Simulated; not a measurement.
**C₂H₆O₂Si: a spread of methods and bases**

Aim: run C₂H₆O₂Si under a spread of inputs, and see what each costs and gives.

Program: an electronic-structure code, Gaussian basis. Level of theory: the settings change from run to run. These are calculated values, not measurements.

## 1. The relaxed structure

The structure was relaxed beforehand with PBE0-D4 in a triple-zeta def2 set.

SMILES `O=CC(O)[SiH3]`, 11 atoms, charge 0, spin multiplicity 1.

Atoms are counted from 1 here; the program's logs count them from 0.

Bond lengths: O1–C2 1.207 Å, C2–C3 1.484 Å, C2–H6 1.107 Å, C3–O4 1.399 Å, C3–Si5 1.918 Å, C3–H7 1.102 Å, O4–H8 0.971 Å, Si5–H9 1.481 Å, Si5–H10 1.483 Å, Si5–H11 1.488 Å. Angles: O1–C2–C3 121.5°, O1–C2–H6 121.7°, C3–C2–H6 116.8°, C2–C3–O4 111.7°, C2–C3–Si5 110.6°, C2–C3–H7 107.6°, O4–C3–Si5 108.5°, O4–C3–H7 111.5°, Si5–C3–H7 106.9°, C3–O4–H8 105.2°, C3–Si5–H9 107.5°, C3–Si5–H10 108.7°, C3–Si5–H11 110.0°, H9–Si5–H10 110.8°, H9–Si5–H11 109.7°, H10–Si5–H11 110.1°.

Geometry (Å):

| atom | x (Å) | y (Å) | z (Å) |
| --- | --- | --- | --- |
| O1 | -1.66799 | -0.38134 | 1.58145 |
| C2 | -0.52510 | -0.06637 | 1.35664 |
| C3 | 0.20222 | -0.58005 | 0.16972 |
| O4 | -0.54714 | -1.53820 | -0.52187 |
| Si5 | 0.62149 | 0.85213 | -1.03490 |
| H6 | 0.02766 | 0.62812 | 2.01797 |
| H7 | 1.16166 | -0.99447 | 0.52011 |
| H8 | -1.39684 | -1.58396 | -0.05346 |
| H9 | 1.34997 | 0.26758 | -2.18480 |
| H10 | -0.64386 | 1.48512 | -1.47871 |
| H11 | 1.48334 | 1.85443 | -0.35164 |

## 2. wB97/def2-SVP

Set apart from the defaults: multiplicity 3.

Input file in.yaml:

```yaml
crystal:
  periodic: [false, false, false]
  atoms:
    - {symbol: O, position_ang: [-1.667991, -0.381341, 1.581450]}
    - {symbol: C, position_ang: [-0.525104, -0.066373, 1.356644]}
    - {symbol: C, position_ang: [0.202220, -0.580046, 0.169715]}
    - {symbol: O, position_ang: [-0.547140, -1.538201, -0.521874]}
    - {symbol: Si, position_ang: [0.621490, 0.852135, -1.034901]}
    - {symbol: H, position_ang: [0.027656, 0.628123, 2.017967]}
    - {symbol: H, position_ang: [1.161658, -0.994473, 0.520110]}
    - {symbol: H, position_ang: [-1.396837, -1.583961, -0.053455]}
    - {symbol: H, position_ang: [1.349972, 0.267584, -2.184799]}
    - {symbol: H, position_ang: [-0.643864, 1.485121, -1.478712]}
    - {symbol: H, position_ang: [1.483339, 1.854433, -0.351643]}
basis:
  gaussian: {orbitals: def2-SVP}
magnetization: {spin_polarized: true, initial_magnetization: 2}
hamiltonian: {xc: {name: wB97}}
output: {forces: true}
```

Run with:

```sh
> dft run in.yaml --threads 4 --pin off --events-out ev --progress --plain --max-ram 10444MiB
```

Log:

```text
Functional definition: wB97
  name "wB97"
  cite "Chai & Head-Gordon, J. Chem. Phys. 128, 084106 (2008) doi:10.1063/1.2834918"
  cite "Becke, J. Chem. Phys. 107, 8554 (1997) doi:10.1063/1.475007"
  parameter omega = 0.4/bohr
  parameter cx1 = 1.13116
  parameter cx2 = -2.74915
  parameter cx3 = 12.0900
  parameter cx4 = -5.71642
  parameter css1 = -2.55352
  parameter css2 = 11.8926
  parameter css3 = -26.9452
  parameter css4 = 17.0927
  parameter cos1 = 3.99051
  parameter cos2 = -17.0066
  parameter cos3 = 1.07292
  parameter cos4 = 8.88211
  # The coefficients of nought are those of the uniform gas.
  exchange = spin_sum(e_x_unif_sr(omega)*poly(b97_u_x, 1, cx1, cx2, cx3, cx4)) + exact_x_lr(omega)
  correlation = spin_sum(e_c_pw_same_spin*poly(b97_u_same, 1, css1, css2, css3, css4))
      + integral(e_c_pw_opposite_spin*poly(b97_u_opposite, 1, cos1, cos2, cos3, cos4))
1146 factors; their error is unknown
372 factors; integrals over basis functions are off by at most 1.4e-5 eV
mean field evaluation 1: about -14124.9595 eV, gradient 3.1e1 eV
mean field evaluation 2: about -14123.7910 eV, gradient 3.9e1 eV
mean field evaluation 4: about -14129.4568 eV, gradient 4.5e0 eV
mean field evaluation 8: about -14129.9250 eV, gradient 7.5e-1 eV
mean field evaluation 16: about -14129.8946 eV, gradient 9.8e-2 eV
mean field -14129.89471683 eV, -519.2640532569 hartree, gradient 8.5e-5 eV, S^2 2.007574; 2 other end points of the search recorded, 0 dependent functions left out
the calculation of the forces begins
reference -14129.89470833 eV, -519.2640529444 hartree; 25, 23 occupied and 79, 81 virtual orbitals, 1146 factors
Total energy: -14129.89470833 eV, -519.2640529444 hartree
Atom 0 at    -1.667991    -0.381341     1.581450 Å, force    -6.781475    -1.653044     1.471142 eV/Å
Atom 1 at    -0.525104    -0.066373     1.356644 Å, force     6.435200     2.563048    -0.135155 eV/Å
Atom 2 at     0.202220    -0.580046     0.169715 Å, force     0.776797     0.361178    -0.929524 eV/Å
Atom 3 at    -0.547140    -1.538201    -0.521874 Å, force    -0.670940    -0.431984     0.127872 eV/Å
Atom 4 at     0.621490     0.852135    -1.034901 Å, force    -0.149049    -0.230983     0.080140 eV/Å
Atom 5 at     0.027656     0.628123     2.017967 Å, force    -0.238931    -0.073909     0.153433 eV/Å
Atom 6 at     1.161658    -0.994473     0.520110 Å, force     0.271953    -0.359733     0.033991 eV/Å
Atom 7 at    -1.396837    -1.583961    -0.053455 Å, force     0.272170    -0.360783    -0.601595 eV/Å
Atom 8 at     1.349972     0.267584    -2.184799 Å, force     0.132646     0.007908    -0.233189 eV/Å
Atom 9 at    -0.643864     1.485121    -1.478712 Å, force    -0.122635     0.086309    -0.058787 eV/Å
Atom 10 at     1.483339     1.854433    -0.351643 Å, force     0.074263     0.091993     0.091672 eV/Å
Dipole moment:     0.123889     0.166963     0.238870 e Å
```

It took 6 s on 4 threads of Intel Xeon at 2.80GHz, shared host.

Largest force 7.133 eV/Å, dipole 1.52 D, ⟨S²⟩ 2.008.

## 3. BHLYP/aug-cc-pVTZ

Set apart from the defaults: unrestricted orbitals, relativity set to scalar.

Changes to in.yaml since step 2:

```diff
@@ -15,5 +15,5 @@
 basis:
-  gaussian: {orbitals: def2-SVP}
-magnetization: {spin_polarized: true, initial_magnetization: 2}
-hamiltonian: {xc: {name: wB97}}
+  gaussian: {orbitals: aug-cc-pVTZ}
+magnetization: {spin_polarized: true, initial_magnetization: 0}
+hamiltonian: {xc: {name: BHLYP}, pseudopotentials: {relativity: scalar}}
 output: {forces: true}
```

Same command.

Log:

```text
Functional definition: BHLYP
  name "BHLYP"
  cite "Becke, J. Chem. Phys. 98, 1372 (1993) doi:10.1063/1.464304"
  cite "Becke, Phys. Rev. A 38, 3098 (1988) doi:10.1103/PhysRevA.38.3098"
  cite "Lee, Yang & Parr, Phys. Rev. B 37, 785 (1988) doi:10.1103/PhysRevB.37.785"
  parameter a = 0.5
  exchange = (1 - a)*b88_x + a*exact_x
  correlation = lyp_c
1683 factors; their error is unknown
mean field evaluation 1: about -14155.0013 eV, gradient 3.8e1 eV
mean field evaluation 2: about -14153.6961 eV, gradient 4.4e1 eV
mean field evaluation 4: about -14160.1458 eV, gradient 2.6e0 eV
mean field evaluation 8: about -14160.1724 eV, gradient 5.3e-2 eV
mean field evaluation 16: about -14160.2692 eV, gradient 1.4e-4 eV
mean field -14160.26915439 eV, -520.3802932488 hartree, gradient 2.3e-5 eV, S^2 0.000000; 0 other end points of the search recorded, 0 dependent functions left out
the calculation of the forces begins
reference -14160.26936636 eV, -520.3803010383 hartree; 24, 24 occupied and 348, 348 virtual orbitals, 1683 factors
Total energy: -14160.26936636 eV, -520.3803010383 hartree
Relativity: scalar
Atom 0 at    -1.667991    -0.381341     1.581450 Å, force     0.878700     0.290428    -0.113625 eV/Å
Atom 1 at    -0.525104    -0.066373     1.356644 Å, force    -0.606749    -0.142681     0.281434 eV/Å
Atom 2 at     0.202220    -0.580046     0.169715 Å, force     0.308020     0.056971     0.078561 eV/Å
Atom 3 at    -0.547140    -1.538201    -0.521874 Å, force    -0.508645     0.113382     0.493168 eV/Å
Atom 4 at     0.621490     0.852135    -1.034901 Å, force     0.059392     0.089541    -0.178236 eV/Å
Atom 5 at     0.027656     0.628123     2.017967 Å, force    -0.237432    -0.259436    -0.230262 eV/Å
Atom 6 at     1.161658    -0.994473     0.520110 Å, force    -0.347257     0.082481    -0.108789 eV/Å
Atom 7 at    -1.396837    -1.583961    -0.053455 Å, force     0.505074    -0.086094    -0.378630 eV/Å
Atom 8 at     1.349972     0.267584    -2.184799 Å, force    -0.117786     0.107321     0.183745 eV/Å
Atom 9 at    -0.643864     1.485121    -1.478712 Å, force     0.211918    -0.091134     0.070317 eV/Å
Atom 10 at     1.483339     1.854433    -0.351643 Å, force    -0.145235    -0.160779    -0.097685 eV/Å
Dipole moment:     0.455809     0.268058     0.071554 e Å
```

Wall time 14 s (4 threads of Intel Xeon at 2.80GHz, shared host); peak memory 1.8 GiB.

Largest force 0.932 eV/Å, dipole 2.56 D, ⟨S²⟩ 0.000.

## 4. CCSD/aug-cc-pVDZ

This run has unrestricted orbitals, atoms shaken by 0.03 Å, 2 DIIS vectors, high accuracy, the search for lower states set to full.

Input file in.yaml:

```yaml
crystal:
  periodic: [false, false, false]
  atoms:
    - {symbol: O, position_ang: [-1.652824, -0.400354, 1.572413]}
    - {symbol: C, position_ang: [-0.541155, -0.048252, 1.331788]}
    - {symbol: C, position_ang: [0.267799, -0.542568, 0.141589]}
    - {symbol: O, position_ang: [-0.542547, -1.570851, -0.494686]}
    - {symbol: Si, position_ang: [0.583071, 0.841288, -1.020755]}
    - {symbol: H, position_ang: [0.005145, 0.629845, 2.054982]}
    - {symbol: H, position_ang: [1.152016, -1.012831, 0.534372]}
    - {symbol: H, position_ang: [-1.388331, -1.642325, -0.032088]}
    - {symbol: H, position_ang: [1.311724, 0.294182, -2.186900]}
    - {symbol: H, position_ang: [-0.590397, 1.524270, -1.424803]}
    - {symbol: H, position_ang: [1.517652, 1.861460, -0.342020]}
basis:
  gaussian: {orbitals: aug-cc-pVDZ}
magnetization: {spin_polarized: true, initial_magnetization: 0}
hamiltonian: {xc: {name: HF}}
correlation: {method: ccsd, diis_vectors: 2}
accuracy: high
scf: {lower_state_search: full}
```

The command is unchanged.

Log:

```text
Functional definition: HF
  name "HF"
  cite "Fock, Z. Phys. 61, 126 (1930) doi:10.1007/BF01340294"
  parent pbe
  exchange = exact_x
  correlation = 0
3464 factors; integrals over basis functions are off by at most 3.4e-9 eV
mean field evaluation 1: about -14087.9635 eV, gradient 3.0e1 eV
mean field evaluation 2: about -14087.9693 eV, gradient 3.0e1 eV
mean field evaluation 4: about -14092.2374 eV, gradient 3.5e0 eV
mean field evaluation 8: about -14092.3369 eV, gradient 1.9e-1 eV
mean field evaluation 16: about -14090.8834 eV, gradient 2.0e1 eV
mean field -14092.33732881 eV, -517.8838447044 hartree, gradient 2.2e-8 eV, S^2 0.000000; 2 other end points of the search recorded, 0 dependent functions left out
9 core orbitals not correlated: weight in the atoms' cores, before any rotation towards them, 1.000 or more for the frozen orbitals, at most 0.000 for the correlated occupied ones
reference -14092.33732881 eV, -517.8838447044 hartree; 15, 15 occupied and 149, 149 virtual orbitals, 3464 factors
second order -21.24973152 eV of doubles, -0.00000000 eV of singles
cycle   1  -21.66351292 eV  change   -4.1e-1 eV  update   1.3e-1
cycle   2  -22.29401454 eV  change   -6.3e-1 eV  update   3.8e-2
cycle   3  -22.47562558 eV  change   -1.8e-1 eV  update   2.1e-2
cycle   4  -22.47175360 eV  change    3.9e-3 eV  update   5.3e-3
cycle   5  -22.47537614 eV  change   -3.6e-3 eV  update   2.5e-3
cycle   6  -22.47166290 eV  change    3.7e-3 eV  update   1.0e-3
cycle   7  -22.47035257 eV  change    1.3e-3 eV  update   4.8e-4
cycle   8  -22.46944457 eV  change    9.1e-4 eV  update   2.3e-4
cycle   9  -22.46924759 eV  change    2.0e-4 eV  update   1.3e-4
cycle  10  -22.46918810 eV  change    5.9e-5 eV  update   6.1e-5
cycle  11  -22.46919202 eV  change   -3.9e-6 eV  update   3.5e-5
cycle  12  -22.46919763 eV  change   -5.6e-6 eV  update   1.9e-5
cycle  13  -22.46920126 eV  change   -3.6e-6 eV  update   1.1e-5
cycle  14  -22.46920545 eV  change   -4.2e-6 eV  update   6.6e-6
cycle  15  -22.46920586 eV  change   -4.1e-7 eV  update   4.1e-6
cycle  16  -22.46920628 eV  change   -4.3e-7 eV  update   2.2e-6
cycle  17  -22.46920614 eV  change    1.4e-7 eV  update   1.3e-6
cycle  18  -22.46920629 eV  change   -1.5e-7 eV  update   7.7e-7
cycle  19  -22.46920635 eV  change   -5.9e-8 eV  update   5.0e-7
cycle  20  -22.46920643 eV  change   -8.4e-8 eV  update   3.5e-7
cycle  21  -22.46920642 eV  change    7.3e-9 eV  update   2.3e-7
cycle  22  -22.46920639 eV  change    3.0e-8 eV  update   1.6e-7
cycle  23  -22.46920641 eV  change   -1.3e-8 eV  update   1.0e-7
cycle  24  -22.46920638 eV  change    2.3e-8 eV  update   6.5e-8
cycle  25  -22.46920638 eV  change   -2.0e-9 eV  update   4.5e-8
cycle  26  -22.46920625 eV  change    1.3e-7 eV  update   1.3e-7
cycle  27  -22.46920625 eV  change    3.8e-9 eV  update   2.6e-8
cycle  28  -22.46920624 eV  change    5.7e-9 eV  update   1.0e-8
cycle  29  -22.46920624 eV  change   1.3e-10 eV  update   5.5e-9
cycle  30  -22.46920624 eV  change  -1.9e-10 eV  update   3.0e-9
Total energy: -14114.80653505 eV, -518.7095728036 hartree
```

Run time: 2.4 min. Hardware: 4 threads of Intel Xeon at 2.80GHz, shared host; peak memory 7.7 GiB.

⟨S²⟩ 0.000, T1 0.016.

## 5. B3LYP5/6-31G

Input file in.yaml:

```yaml
crystal:
  periodic: [false, false, false]
  atoms:
    - {symbol: O, position_ang: [-1.667991, -0.381341, 1.581450]}
    - {symbol: C, position_ang: [-0.525104, -0.066373, 1.356644]}
    - {symbol: C, position_ang: [0.202220, -0.580046, 0.169715]}
    - {symbol: O, position_ang: [-0.547140, -1.538201, -0.521874]}
    - {symbol: Si, position_ang: [0.621490, 0.852135, -1.034901]}
    - {symbol: H, position_ang: [0.027656, 0.628123, 2.017967]}
    - {symbol: H, position_ang: [1.161658, -0.994473, 0.520110]}
    - {symbol: H, position_ang: [-1.396837, -1.583961, -0.053455]}
    - {symbol: H, position_ang: [1.349972, 0.267584, -2.184799]}
    - {symbol: H, position_ang: [-0.643864, 1.485121, -1.478712]}
    - {symbol: H, position_ang: [1.483339, 1.854433, -0.351643]}
basis:
  gaussian: {orbitals: 6-31G}
hamiltonian: {xc: {name: B3LYP5}}
output: {forces: true}
```

Same command.

Log:

```text
Functional definition: B3LYP5
  name "B3LYP5"
  cite "Stephens, Devlin, Chabalowski & Frisch, J. Phys. Chem. 98, 11623 (1994) doi:10.1021/j100096a001"
  cite "Becke, Phys. Rev. A 38, 3098 (1988) doi:10.1103/PhysRevA.38.3098"
  cite "Lee, Yang & Parr, Phys. Rev. B 37, 785 (1988) doi:10.1103/PhysRevB.37.785"
  cite "Vosko, Wilk & Nusair, Can. J. Phys. 58, 1200 (1980) doi:10.1139/p80-159"
  parameter a0 = 0.2
  parameter ax = 0.72
  parameter ac = 0.81
  exchange = (1 - a0 - ax)*slater_x + ax*b88_x + a0*exact_x
  correlation = (1 - ac)*vwn5_c + ac*lyp_c
736 factors; integrals over basis functions are off by at most 2.3e-4 eV
mean field evaluation 1: about -14128.7901 eV, gradient 5.5e1 eV
mean field evaluation 2: about -14116.5300 eV, gradient 9.7e1 eV
mean field evaluation 4: about -14134.3302 eV, gradient 5.7e0 eV
mean field evaluation 8: about -14134.5726 eV, gradient 6.8e-1 eV
mean field evaluation 16: about -14134.5740 eV, gradient 6.1e-5 eV
mean field -14134.57400866 eV, -519.4360140597 hartree, gradient 8.8e-6 eV, S^2 0.000000; 0 other end points of the search recorded, 0 dependent functions left out
the calculation of the forces begins
reference -14134.57422816 eV, -519.4360221264 hartree; 24, 24 occupied and 37, 37 virtual orbitals, 736 factors
Total energy: -14134.57422816 eV, -519.4360221264 hartree
Atom 0 at    -1.667991    -0.381341     1.581450 Å, force    -2.841045    -0.775085     0.566672 eV/Å
Atom 1 at    -0.525104    -0.066373     1.356644 Å, force     2.556194     1.007201    -0.040511 eV/Å
Atom 2 at     0.202220    -0.580046     0.169715 Å, force     1.232356     0.500534     0.768571 eV/Å
Atom 3 at    -0.547140    -1.538201    -0.521874 Å, force    -0.278543    -0.816437    -0.801583 eV/Å
Atom 4 at     0.621490     0.852135    -1.034901 Å, force     0.128484     0.285000    -0.349672 eV/Å
Atom 5 at     0.027656     0.628123     2.017967 Å, force    -0.017258    -0.059853    -0.055452 eV/Å
Atom 6 at     1.161658    -0.994473     0.520110 Å, force     0.044033    -0.036169    -0.020738 eV/Å
Atom 7 at    -1.396837    -1.583961    -0.053455 Å, force    -0.898399    -0.382015     0.102788 eV/Å
Atom 8 at     1.349972     0.267584    -2.184799 Å, force     0.121772    -0.080234    -0.208762 eV/Å
Atom 9 at    -0.643864     1.485121    -1.478712 Å, force    -0.226838     0.125469    -0.084504 eV/Å
Atom 10 at     1.483339     1.854433    -0.351643 Å, force     0.179245     0.231588     0.123192 eV/Å
Dipole moment:     0.403703     0.285089     0.134956 e Å
```

Run time: 1 s. Hardware: 4 threads of Intel Xeon at 2.80GHz, shared host.

Largest force 2.999 eV/Å, dipole 2.46 D.

## 6. r2SCAN50/cc-pVDZ

This run has a point charge of 2.00 e beside it, the search for lower states set to full.

Changes to in.yaml since step 5:

```diff
@@ -15,4 +15,5 @@
 basis:
-  gaussian: {orbitals: 6-31G}
-hamiltonian: {xc: {name: B3LYP5}}
+  gaussian: {orbitals: cc-pVDZ, point_charges: [{charge: 2.00, position_ang: [4.408, -0.281, -0.193]}]}
+hamiltonian: {xc: {name: r2SCAN50}}
+scf: {lower_state_search: full}
 output: {forces: true}
```

The command is unchanged.

Log:

```text
Functional definition: r2SCAN50
  name "r2SCAN50"
  cite "Bursch, Neugebauer, Ehlert & Grimme, J. Chem. Phys. 156, 134105 (2022) doi:10.1063/5.0086040"
  cite "Furness, Kaplan, Ning, Perdew & Sun, J. Phys. Chem. Lett. 11, 8208 (2020) doi:10.1021/acs.jpclett.0c02405"
  cite "Furness, Kaplan, Ning, Perdew & Sun, J. Phys. Chem. Lett. 11, 9248 (2020) doi:10.1021/acs.jpclett.0c03077"
  parent r2scan
  parameter a = 0.5
  parameter k0 = 0.174
  parameter k1 = 0.065
  parameter a1 = 4.9479
  exchange = (1 - a)*r2scan_x(k0 = k0, k1 = k1, a1 = a1) + a*exact_x
  correlation = r2scan_c
960 factors; integrals over basis functions are off by at most 1.2e-3 eV
mean field evaluation 1: about -14133.9003 eV, gradient 3.8e1 eV
mean field evaluation 2: about -14134.3882 eV, gradient 3.8e1 eV
mean field evaluation 4: about -14137.0607 eV, gradient 6.7e0 eV
mean field evaluation 8: about -14137.1674 eV, gradient 5.8e-1 eV
mean field evaluation 16: about -14137.1684 eV, gradient 1.5e-4 eV
mean field -14137.16841357 eV, -519.5313566818 hartree, gradient 3.4e-5 eV, S^2 0.000000; 0 other end points of the search recorded, 0 dependent functions left out
the calculation of the forces begins
reference -14137.16841942 eV, -519.5313568969 hartree; 24, 24 occupied and 80, 80 virtual orbitals, 960 factors
Total energy: -14137.16841942 eV, -519.5313568969 hartree
Atom 0 at    -1.667991    -0.381341     1.581450 Å, force     1.703774     0.324871    -0.558257 eV/Å
Atom 1 at    -0.525104    -0.066373     1.356644 Å, force    -1.562040    -0.150312     0.899854 eV/Å
Atom 2 at     0.202220    -0.580046     0.169715 Å, force    -0.504017    -0.464501    -0.848951 eV/Å
Atom 3 at    -0.547140    -1.538201    -0.521874 Å, force     0.500916     0.721936     0.481237 eV/Å
Atom 4 at     0.621490     0.852135    -1.034901 Å, force    -1.178840    -0.064468    -0.115136 eV/Å
Atom 5 at     0.027656     0.628123     2.017967 Å, force    -0.083783    -0.017069     0.009957 eV/Å
Atom 6 at     1.161658    -0.994473     0.520110 Å, force     0.134414    -0.278950     0.328797 eV/Å
Atom 7 at    -1.396837    -1.583961    -0.053455 Å, force     0.205680    -0.039564    -0.131197 eV/Å
Atom 8 at     1.349972     0.267584    -2.184799 Å, force     0.407424    -0.130460    -0.033760 eV/Å
Atom 9 at    -0.643864     1.485121    -1.478712 Å, force     0.230486     0.023967    -0.024725 eV/Å
Atom 10 at     1.483339     1.854433    -0.351643 Å, force     0.479585    -0.006064     0.154042 eV/Å
Dipole moment:    -0.342566     0.303184     0.100531 e Å
```

Run time: 2.2 s. Hardware: 4 threads of Intel Xeon at 2.80GHz, shared host.

Largest force 1.822 eV/Å, dipole 2.25 D.

## 7. revPBE/cc-pVTZ-DK

Set apart from the defaults: atoms shaken by 0.15 Å, D3(BJ) dispersion, the search for lower states set to full.

Input file in.yaml:

```yaml
crystal:
  periodic: [false, false, false]
  atoms:
    - {symbol: O, position_ang: [-1.645524, -0.430192, 1.546250]}
    - {symbol: C, position_ang: [-0.776717, 0.216347, 1.213138]}
    - {symbol: C, position_ang: [0.522616, -0.580229, 0.298306]}
    - {symbol: O, position_ang: [-0.548212, -1.709129, -0.653830]}
    - {symbol: Si, position_ang: [0.591223, 0.626678, -0.992663]}
    - {symbol: H, position_ang: [0.011707, 0.812796, 1.953481]}
    - {symbol: H, position_ang: [0.826273, -1.240184, 0.331090]}
    - {symbol: H, position_ang: [-1.347867, -1.556165, -0.000620]}
    - {symbol: H, position_ang: [1.255766, 0.164073, -2.398769]}
    - {symbol: H, position_ang: [-0.373453, 1.536931, -1.602288]}
    - {symbol: H, position_ang: [1.210172, 1.806656, -0.199851]}
basis:
  gaussian: {orbitals: cc-pVTZ-DK}
hamiltonian: {xc: {name: revPBE}, dispersion: d3bj}
scf: {lower_state_search: full}
output: {forces: true}
```

The command is unchanged.

Log:

```text
Functional definition: revPBE
  name "revPBE"
  cite "Zhang & Yang, Phys. Rev. Lett. 80, 890 (1998) doi:10.1103/PhysRevLett.80.890"
  cite "Perdew, Burke & Ernzerhof, Phys. Rev. Lett. 77, 3865 (1996) doi:10.1103/PhysRevLett.77.3865"
  parameter kappa = 1.245
  parameter beta = 0.06672455060314922
  exchange = pbe_x(kappa = kappa, mu = beta*pi^2/3)
  correlation = pbe_c(beta = beta)
1293 factors; their error is unknown
mean field evaluation 1: about -14141.4627 eV, gradient 7.1e1 eV
mean field evaluation 2: about -14084.2170 eV, gradient 1.5e2 eV
mean field evaluation 4: about -14151.0188 eV, gradient 1.9e1 eV
mean field evaluation 8: about -14151.9984 eV, gradient 8.0e-1 eV
mean field evaluation 16: about -14151.9507 eV, gradient 1.3e-3 eV
mean field -14151.95065855 eV, -520.0745941651 hartree, gradient 4.7e-5 eV, S^2 0.000000; 0 other end points of the search recorded, 0 dependent functions left out
the calculation of the forces begins
reference -14151.95070732 eV, -520.0745959573 hartree; 24, 24 occupied and 214, 214 virtual orbitals, 1293 factors
Total energy: -14152.56597542 eV, -520.0972066428 hartree
Relativity: scalar
Atom 0 at    -1.645524    -0.430192     1.546250 Å, force    -6.833171    -2.634852     1.233472 eV/Å
Atom 1 at    -0.776717     0.216347     1.213138 Å, force    11.598294     0.697117     1.746054 eV/Å
Atom 2 at     0.522616    -0.580229     0.298306 Å, force   -21.978326    34.311174    -4.807720 eV/Å
Atom 3 at    -0.548212    -1.709129    -0.653830 Å, force    -1.319091     1.722129     1.886969 eV/Å
Atom 4 at     0.591223     0.626678    -0.992663 Å, force     2.892503     1.419667    -2.823148 eV/Å
Atom 5 at     0.011707     0.812796     1.953481 Å, force    -2.728126     0.678536    -1.312899 eV/Å
Atom 6 at     0.826273    -1.240184     0.331090 Å, force    18.117327   -35.336938     4.369205 eV/Å
Atom 7 at    -1.347867    -1.556165    -0.000620 Å, force     1.531791    -0.726095    -1.626891 eV/Å
Atom 8 at     1.255766     0.164073    -2.398769 Å, force    -0.151198     0.402805     1.539238 eV/Å
Atom 9 at    -0.373453     1.536931    -1.602288 Å, force    -1.650206    -0.194109     0.227838 eV/Å
Atom 10 at     1.210172     1.806656    -0.199851 Å, force     0.520202    -0.339435    -0.432118 eV/Å
Dipole moment:     0.003297     0.225603     0.464447 e Å
```

Run time: 2.3 s. Hardware: 4 threads of Intel Xeon at 2.80GHz, shared host.

Largest force 41.029 eV/Å, dipole 2.48 D.

[end of part 1 of 2]
